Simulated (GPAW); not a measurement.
# GaGe3 (Fm-3m) in GPAW: a series of runs, part 2 of 2

GPAW 26.7.0. The steps go on from the part before.

## 3. Relaxation of cell and atoms, PBEsol+D4

File run.py:

```python
from ase import Atoms
from ase.calculators.mixing import SumCalculator
from ase.filters import FrechetCellFilter
from ase.io import write
from ase.optimize import BFGS
from dftd4.ase import DFTD4
from gpaw import GPAW, PW, setup_paths

setup_paths.insert(0, '.')

atoms = Atoms(['Ge', 'Ge', 'Ge', 'Ga'],
              cell=[[0.0, 3.387167, 3.387167],
                    [3.387167, 0.0, 3.387167],
                    [3.387167, 3.387167, 0.0]],
              scaled_positions=[[0.5, 0.5, 0.5],
                                [0.75, 0.75, 0.75],
                                [0.25, 0.25, 0.25],
                                [0.0, 0.0, 0.0]],
              pbc=True)

calc = GPAW(mode=PW(600),
            xc='PBEsol',
            kpts={'size': (7, 7, 7), 'gamma': True},
            occupations={'name': 'fermi-dirac', 'width': 0.05},
            nbands=18,
            convergence={'density': 1e-05, 'forces': 0.0001},
            maxiter=150,
            txt='gpaw.txt')
atoms.calc = SumCalculator([calc, DFTD4(method='pbesol')])
opt = BFGS(FrechetCellFilter(atoms), trajectory='relax.traj', logfile='-')
done = opt.run(fmax=0.02, steps=60)
calc.write('gs.gpw')
write('result.traj', atoms)
print('Converged:', done)
print('Cell:', atoms.cell.cellpar().round(4))
print('Volume:', round(atoms.get_volume(), 4))
print(atoms.get_scaled_positions().round(5))
```

Potentials or basis: PAW data sets generated in the run's folder for this functional, pw.

Command:

```sh
gpaw-setup -f PBEsol Ga Ge
OMP_NUM_THREADS=1 python run.py
```

gpaw.txt:

```text
__  _  _
 | _ |_)|_||  |
 |__||  | ||/\| - 26.7.0

Input parameters:
  mode=PW(ecut=600.0),
  convergence={'density': 1e-05, 'forces': 0.0001},
  kpts=MonkhorstPack(size=(7, 7, 7), gamma=True),
  maxiter=150,
  nbands=18,
  occupations=Occupations(name='fermi-dirac', width=0.05),
  xc=XC(name='PBEsol')

Diagonalizing LCAO Hamiltonian
Converting LCAO to pw mode

                       Ge

                  Ge

            Ge

       Ga

Atoms  # Å, Bohr magnetons
|   | symbol |        x |        y |        z |    initial magnetic moments |
|---|--------|----------|----------|----------|-----------------------------|
| 0 |     Ge | 3.387167 | 3.387167 | 3.387167 | ( 0.0000,  0.0000,  0.0000) |
| 1 |     Ge | 5.080750 | 5.080750 | 5.080750 | ( 0.0000,  0.0000,  0.0000) |
| 2 |     Ge | 1.693583 | 1.693583 | 1.693583 | ( 0.0000,  0.0000,  0.0000) |
| 3 |     Ga | 0.000000 | 0.000000 | 0.000000 | ( 0.0000,  0.0000,  0.0000) |

Unit cell  # Å
| periodic |        x |        y |        z |  lengths |    angles |
|----------|----------|----------|----------|----------|-----------|
|      yes | 0.000000 | 3.387167 | 3.387167 | 4.790178 | 60.000000 |
|      yes | 3.387167 | 0.000000 | 3.387167 | 4.790178 | 60.000000 |
|      yes | 3.387167 | 3.387167 | 0.000000 | 4.790178 | 60.000000 |

Number of symmetries: 48
Symmetry operations  # r_c * U_cc + t_c -> r_c
|    | kind |            matrix            |
|----|------|------------------------------|
|  0 |  σ   |  1, 0, 0,  1, 0,-1,  1,-1, 0 |
|  1 |  C2  |  1, 0, 0,  1,-1, 0,  1, 0,-1 |
|  2 |  E   |  1, 0, 0,  0, 1, 0,  0, 0, 1 |
|  3 |  σ   |  1, 0, 0,  0, 0, 1,  0, 1, 0 |
|  4 |  C4  |  1, 0,-1,  1, 0, 0,  1,-1, 0 |
|  5 |  S6  |  1, 0,-1,  1,-1, 0,  1, 0, 0 |
|  6 |  σ   |  1, 0,-1,  0, 1,-1,  0, 0,-1 |
|  7 |  C3  |  1, 0,-1,  0, 0,-1,  0, 1,-1 |
|  8 |  S6  |  1,-1, 0,  1, 0, 0,  1, 0,-1 |
|  9 |  C4  |  1,-1, 0,  1, 0,-1,  1, 0, 0 |
| 10 |  C3  |  1,-1, 0,  0,-1, 1,  0,-1, 0 |
| 11 |  σ   |  1,-1, 0,  0,-1, 0,  0,-1, 1 |
| 12 |  σ   |  0, 1, 0,  1, 0, 0,  0, 0, 1 |
| 13 |  C4  |  0, 1, 0,  0, 1,-1, -1, 1, 0 |
| 14 |  C3  |  0, 1, 0,  0, 0, 1,  1, 0, 0 |
| 15 |  S6  |  0, 1, 0, -1, 1, 0,  0, 1,-1 |
| 16 |  C2  |  0, 1,-1,  1, 0,-1,  0, 0,-1 |
| 17 |  σ   |  0, 1,-1,  0, 1, 0, -1, 1, 0 |
| 18 |  S4  |  0, 1,-1,  0, 0,-1,  1, 0,-1 |
| 19 |  C4  |  0, 1,-1, -1, 1, 0,  0, 1, 0 |
| 20 |  C3  |  0, 0, 1,  1, 0, 0,  0, 1, 0 |
| 21 |  σ   |  0, 0, 1,  0, 1, 0,  1, 0, 0 |
| 22 |  S6  |  0, 0, 1,  0,-1, 1, -1, 0, 1 |
| 23 |  C4  |  0, 0, 1, -1, 0, 1,  0,-1, 1 |
| 24 |  S4  |  0, 0,-1,  1, 0,-1,  0, 1,-1 |
| 25 |  C3  |  0, 0,-1,  0, 1,-1,  1, 0,-1 |
| 26 |  C2  |  0, 0,-1,  0,-1, 0, -1, 0, 0 |
| 27 |  S6  |  0, 0,-1, -1, 0, 0,  0,-1, 0 |
| 28 |  S4  |  0,-1, 1,  1,-1, 0,  0,-1, 0 |
| 29 |  C4  |  0,-1, 1,  0, 0, 1, -1, 0, 1 |
| 30 |  C2  |  0,-1, 1,  0,-1, 0,  1,-1, 0 |
| 31 |  σ   |  0,-1, 1, -1, 0, 1,  0, 0, 1 |
| 32 |  C3  |  0,-1, 0,  1,-1, 0,  0,-1, 1 |
| 33 |  S6  |  0,-1, 0,  0, 0,-1, -1, 0, 0 |
| 34 |  S4  |  0,-1, 0,  0,-1, 1,  1,-1, 0 |
| 35 |  C2  |  0,-1, 0, -1, 0, 0,  0, 0,-1 |
| 36 |  C2  | -1, 1, 0,  0, 1, 0,  0, 1,-1 |
| 37 |  S6  | -1, 1, 0,  0, 1,-1,  0, 1, 0 |
| 38 |  S4  | -1, 1, 0, -1, 0, 1, -1, 0, 0 |
| 39 |  C3  | -1, 1, 0, -1, 0, 0, -1, 0, 1 |
| 40 |  S6  | -1, 0, 1,  0, 0, 1,  0,-1, 1 |
| 41 |  C2  | -1, 0, 1,  0,-1, 1,  0, 0, 1 |
| 42 |  C3  | -1, 0, 1, -1, 1, 0, -1, 0, 0 |
| 43 |  S4  | -1, 0, 1, -1, 0, 0, -1, 1, 0 |
| 44 |  C2  | -1, 0, 0,  0, 0,-1,  0,-1, 0 |
| 45 |  i   | -1, 0, 0,  0,-1, 0,  0, 0,-1 |
| 46 |  σ   | -1, 0, 0, -1, 1, 0, -1, 0, 1 |
| 47 |  C2  | -1, 0, 0, -1, 0, 1, -1, 1, 0 |
[... 133 lines left out ...]
SCF iterations
|iter     | |      energy | eigst |  dens |force |
|---------|-|-------------|-------|-------|------|
|iter:   1| |  -17.415043 | -0.69 |       |      |
|iter:   2| |  -17.409251 | -3.05 | -1.22 |      |
[... 260 lines left out ...]
  Kinetic:          23.211123
  Coulomb:         -20.901402
  Zero:             -0.012943
  External:          0.000000
  Xc:              -19.658947
  Entropy:          -0.008876
  Spinorbit:         0.000000
  ----------------------------
  Free energy:     -17.371045
  Extrapolated:    -17.366607
[... 36 lines left out ...]
Forces  # eV/Ang
|        x |        y |        z |
|----------|----------|----------|
| -0.00000 |  0.00000 | -0.00000 |  # Ge   0
| -0.00000 | -0.00000 | -0.00000 |  # Ge   1
|  0.00000 |  0.00000 |  0.00000 |  # Ge   2
| -0.00000 |  0.00000 |  0.00000 |  # Ga   3

Interpolating wave functions to new cell

                      Ge

                 Ge

            Ge

       Ga

Atoms  # Å, Bohr magnetons
|   | symbol |         x |         y |         z |    initial magnetic moments |
|---|--------|-----------|-----------|-----------|-----------------------------|
| 0 |     Ge |  3.273293 |  3.273293 |  3.273293 | ( 0.0000,  0.0000,  0.0000) |
| 1 |     Ge |  4.909939 |  4.909939 |  4.909939 | ( 0.0000,  0.0000,  0.0000) |
| 2 |     Ge |  1.636646 |  1.636646 |  1.636646 | ( 0.0000,  0.0000,  0.0000) |
| 3 |     Ga | -0.000000 | -0.000000 | -0.000000 | ( 0.0000,  0.0000,  0.0000) |

Unit cell  # Å
| periodic |         x |         y |         z |  lengths |    angles |
|----------|-----------|-----------|-----------|----------|-----------|
|      yes | -0.000000 |  3.273293 |  3.273293 | 4.629135 | 60.000000 |
|      yes |  3.273293 | -0.000000 |  3.273293 | 4.629135 | 60.000000 |
|      yes |  3.273293 |  3.273293 | -0.000000 | 4.629135 | 60.000000 |
[... 150 lines left out ...]
SCF iterations
|iter     | |      energy | eigst |  dens |force |
|---------|-|-------------|-------|-------|------|
|iter:   1| |  -17.792107 | -1.01 |       |      |
|iter:   2| |  -17.748212 | -3.37 | -1.12 |      |
|iter:   3| |  -17.408290 | -2.64 | -1.14 |      |
|iter:   4| |  -17.387031 | -3.36 | -1.79 |      |
|iter:   5| |  -17.386836 | -4.86 | -2.52 |      |
|iter:   6| |  -17.386821c| -5.52 | -2.90 |      |
|iter:   7| |  -17.386821c| -7.05 | -3.71 |      |
|iter:   8| |  -17.386821c| -7.74c| -4.39 |      |
|iter:   9| |  -17.386821c| -8.45c| -5.23c|      |
|iter:  10| |  -17.386821c| -9.08c| -6.24c|-6.85c|

Converged in 10 steps
Energy contributions relative to reference atoms: (reference = -224011.715208)

Energy contributions:
  Kinetic:          42.826884
  Coulomb:         -36.604924
  Zero:             -0.016526
  External:          0.000000
  Xc:              -23.587732
  Entropy:          -0.009044
  Spinorbit:         0.000000
  ----------------------------
  Free energy:     -17.391343
  Extrapolated:    -17.386821
[... 36 lines left out ...]
Forces  # eV/Ang
|        x |        y |        z |
|----------|----------|----------|
|  0.00000 | -0.00000 |  0.00000 |  # Ge   0
| -0.00000 | -0.00000 | -0.00000 |  # Ge   1
|  0.00000 |  0.00000 |  0.00000 |  # Ge   2
| -0.00000 |  0.00000 |  0.00000 |  # Ga   3

Interpolating wave functions to new cell

                      Ge

                 Ge

            Ge

       Ga

Atoms  # Å, Bohr magnetons
|   | symbol |         x |         y |         z |    initial magnetic moments |
|---|--------|-----------|-----------|-----------|-----------------------------|
| 0 |     Ge |  3.290168 |  3.290168 |  3.290168 | ( 0.0000,  0.0000,  0.0000) |
| 1 |     Ge |  4.935252 |  4.935252 |  4.935252 | ( 0.0000,  0.0000,  0.0000) |
| 2 |     Ge |  1.645084 |  1.645084 |  1.645084 | ( 0.0000,  0.0000,  0.0000) |
| 3 |     Ga | -0.000000 | -0.000000 | -0.000000 | ( 0.0000,  0.0000,  0.0000) |

Unit cell  # Å
| periodic |         x |         y |         z |  lengths |    angles |
|----------|-----------|-----------|-----------|----------|-----------|
|      yes | -0.000000 |  3.290168 |  3.290168 | 4.653000 | 60.000000 |
|      yes |  3.290168 | -0.000000 |  3.290168 | 4.653000 | 60.000000 |
|      yes |  3.290168 |  3.290168 | -0.000000 | 4.653000 | 60.000000 |
[... 150 lines left out ...]
SCF iterations
|iter     | |      energy | eigst |  dens |force |
|---------|-|-------------|-------|-------|------|
|iter:   1| |  -17.415814 | -2.57 |       |      |
|iter:   2| |  -17.414688 | -5.01 | -1.91 |      |
|iter:   3| |  -17.405991 | -4.21 | -1.93 |      |
|iter:   4| |  -17.405450 | -4.95 | -2.58 |      |
|iter:   5| |  -17.405448c| -6.44 | -3.30 |      |
|iter:   6| |  -17.405448c| -7.09 | -3.68 |      |
|iter:   7| |  -17.405448c| -7.89c| -4.48 |      |
|iter:   8| |  -17.405448c| -8.54c| -5.18c|      |
|iter:   9| |  -17.405448c| -9.08c| -5.86c|-6.99c|

Converged in 9 steps
Energy contributions relative to reference atoms: (reference = -224011.715208)

Energy contributions:
  Kinetic:          39.310993
  Coulomb:         -33.783017
  Zero:             -0.015911
  External:          0.000000
  Xc:              -22.913235
  Entropy:          -0.008555
  Spinorbit:         0.000000
  ----------------------------
  Free energy:     -17.409726
  Extrapolated:    -17.405448
[... 36 lines left out ...]
Forces  # eV/Ang
|        x |        y |        z |
|----------|----------|----------|
|  0.00000 |  0.00000 |  0.00000 |  # Ge   0
|  0.00000 |  0.00000 |  0.00000 |  # Ge   1
| -0.00000 | -0.00000 | -0.00000 |  # Ge   2
|  0.00000 | -0.00000 | -0.00000 |  # Ga   3

# Writing to gs.gpw (mode='')
```

Results:

| Item | Value |
| --- | --- |
| Free energy | -18.4006 eV |
| Relaxed volume | 17.81 Å³/atom |
| Relaxed cell | a = 4.653 Å, b = 4.653 Å, c = 4.653 Å, α = 60.00°, β = 60.00°, γ = 60.00° |
| Space group after relaxing (to 0.05 Å) | Fm-3m (No. 225) |
| Energy gained by relaxing | 33.3 meV/atom |
| Ionic steps | 4 |
| Pressure after relaxing | -0.1 GPa |
| Band gap on the k mesh | none (metal or under the smearing width) |
| Dispersion energy per atom | -0.248 eV |

Step by step:
| step | energy change (eV) | largest force (eV/Å) | pressure (GPa) | volume (Å³) |
| --- | --- | --- | --- | --- |
| 1 | 0.0000 | 0.0000 | -5.95 | 77.72 |
| 2 | -0.0215 | 0.0000 | -5.55 | 77.12 |
| 3 | -0.1292 | 0.0000 | 1.18 | 70.14 |
| 4 | -0.1332 | 0.0000 | -0.13 | 71.23 |

Final structure:
```xyz
4
Lattice="0.0000 3.2902 3.2902 3.2902 0.0000 3.2902 3.2902 3.2902 0.0000" Properties=species:S:1:pos:R:3 pbc="T T T"
Ge    3.2902    3.2902    3.2902
Ge    4.9353    4.9353    4.9353
Ge    1.6451    1.6451    1.6451
Ga    0.0000    0.0000    0.0000
```

Levels at points of the mesh, in eV from the Fermi level:
```tsv
k point	band 6	band 7	band 8	band 9	band 10	band 11
(0.00, 0.00, 0.00)	-1.73	-1.43	-1.43	-1.43	-0.47	0.30
```

Caveat: the real-space grid changes only in steps as the cell moves; pairwise dispersion overbinds metals, which lowers pressure and volume.
